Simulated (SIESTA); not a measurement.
## Si2Ru: equation of state with LDA

The system is Si2Ru.

```xyz
3
Lattice="0.0000 2.8413 2.8413 2.8413 0.0000 2.8413 2.8413 2.8413 0.0000" Properties=species:S:1:pos:R:3 pbc="T T T"
Ru    0.0000    0.0000    0.0000
Si    4.2619    4.2619    4.2619
Si    1.4206    1.4206    1.4206
```

The cell comes from a database or a generator and needn't be the stable form of this composition.

```yaml
Program: SIESTA 5.4.2
Task: equation of state
Functional: LDA
Potentials_or_basis: PseudoDojo 0.4 standard (LDA files)
Basis: DZP (energy shift 0.003 Ry; two zetas on semicore shells)
Grid_cutoff: 800 Ry
Energy_shift: 0.003 Ry
k_mesh: 8 × 8 × 8
Occupations: fermi-dirac, width 0.05 eV
Spin: no spin polarisation
```

```yaml
Equilibrium_volume: 14.77 Å³/atom
Bulk_modulus: 187 GPa
Pressure_derivative_of_the_bulk_modulus: "5.9 (rough: it moves with the points fitted)"
```

Energy against volume, from the lowest point:
```tsv
volume (Å³/atom)	energy (meV/atom)
14.374	6.30
14.680	0.00
14.986	1.30
15.292	9.37
15.598	23.32
15.903	42.22
16.209	65.41
```

All runs of the series together: 12 min on 1 thread of Arm Neoverse V1 (shared host).

Caveat: the basis of atomic orbitals isn't converged, which shifts pressures, moduli and gaps.
